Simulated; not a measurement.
Program: an electronic-structure code.

Input file:

```yaml
crystal:
  lattice:
    - [1.151419, 5.570318, 7.092436]
    - [1.151419, -5.570318, 7.092436]
    - [12.854832, 0.0, 0.0]
  atoms:
    - { symbol: Al, position: [0.83453305, 0.18188485, 0.27031364] }
    - { symbol: Ag, position: [0.15828785, 0.79650546, 0.26239034] }
    - { symbol: P, position: [0.4381621, 0.43967937, 0.2778082] }
    - { symbol: P, position: [0.09017377, 0.0782979, 0.97749517] }
    - { symbol: Se, position: [0.22313078, 0.53147727, 0.16401388] }
    - { symbol: Se, position: [0.54933598, 0.21469153, 0.23849778] }
    - { symbol: Se, position: [0.30490023, 0.92538683, 0.0424067] }
    - { symbol: Se, position: [0.95379341, 0.27698483, 0.1059143] }
    - { symbol: Se, position: [0.34851805, 0.41226898, 0.91315403] }
    - { symbol: Se, position: [0.07692143, 0.18946336, 0.31874647] }
    - { symbol: Al, position: [0.84460377, 0.14793495, 0.73541106] }
    - { symbol: P, position: [0.41227195, 0.41400034, 0.73338887] }
    - { symbol: P, position: [0.09692843, 0.09906162, 0.47942349] }
    - { symbol: Se, position: [0.2208936, 0.53387429, 0.65287067] }
    - { symbol: Se, position: [0.52943019, 0.17601028, 0.71120486] }
    - { symbol: Se, position: [0.30028368, 0.95937789, 0.54694614] }
    - { symbol: Se, position: [0.99731059, 0.28051123, 0.57782145] }
    - { symbol: Se, position: [0.34976754, 0.43140682, 0.441758] }
    - { symbol: Se, position: [0.09044229, 0.17464402, 0.82074395] }
    - { symbol: Al, position: [0.36242233, 0.68839633, 0.49333099] }
    - { symbol: Ag, position: [0.69215548, 0.28586046, 0.55225618] }
    - { symbol: P, position: [0.92844611, 0.92945925, 0.51405779] }
    - { symbol: P, position: [0.61153974, 0.61899474, 0.20669665] }
    - { symbol: Se, position: [0.71749336, 0.04352896, 0.42566005] }
    - { symbol: Se, position: [0.04917449, 0.70131831, 0.46665472] }
    - { symbol: Se, position: [0.82188554, 0.46270792, 0.25961793] }
    - { symbol: Se, position: [0.47931452, 0.79733713, 0.30999452] }
    - { symbol: Se, position: [0.85261253, 0.92616431, 0.17726367] }
    - { symbol: Se, position: [0.62890001, 0.60971196, 0.54167858] }
    - { symbol: Al, position: [0.32903957, 0.65652155, -0.00763331] }
    - { symbol: Ag, position: [0.6574312, 0.29144933, 0.0494893] }
    - { symbol: P, position: [0.94203493, 0.91799181, 0.00625375] }
    - { symbol: P, position: [0.56138245, 0.57933229, 0.71135814] }
    - { symbol: Se, position: [0.73814899, 0.05313011, 0.9214952] }
    - { symbol: Se, position: [0.04307913, 0.71390495, 0.93431358] }
    - { symbol: Se, position: [0.75538026, 0.43514637, 0.7905463] }
    - { symbol: Se, position: [0.43880508, 0.75978174, 0.7993901] }
    - { symbol: Se, position: [0.86086633, 0.90107276, 0.6860196] }
    - { symbol: Se, position: [0.61606024, 0.62788767, 0.03699667] }
total_charge: -1
basis:
  ecutwfc: 420.0
kpoints:
  mp_grid: { grid: [1, 1, 1] }
hamiltonian:
  xc: lda
scf:
  occupations: { method: fermi_dirac, width: 0.05 }
  lower_state_search: "off"
  max_iter: 97
md:
  timestep: 2
  n_steps: 25
  ensemble: nvt_langevin
  temperature: 910.0
  initial_velocities: maxwell_boltzmann
  seed: 486103
  friction: 0.005
  masses: [{ species: Al, mass: 0.0 }]
```

Launched with:

```bash
$ dft run input.yaml --threads 4 --pin off --max-ram 10240MiB --backend cpu --events-out ev --progress --plain --runs-dir out
```

**Question.** What does the program answer?

**Answer.** The input was rejected before any iteration.

```
Error: invalid value for `md.masses[].mass`: must be finite and > 0; got 0 u
```

The LDA dynamics run behind this (39 atoms in its input) lasted 0.03 s of wall time on 4 threads of AMD EPYC 9R45 (Zen 5). The host was shared with other jobs. The program was a development build.
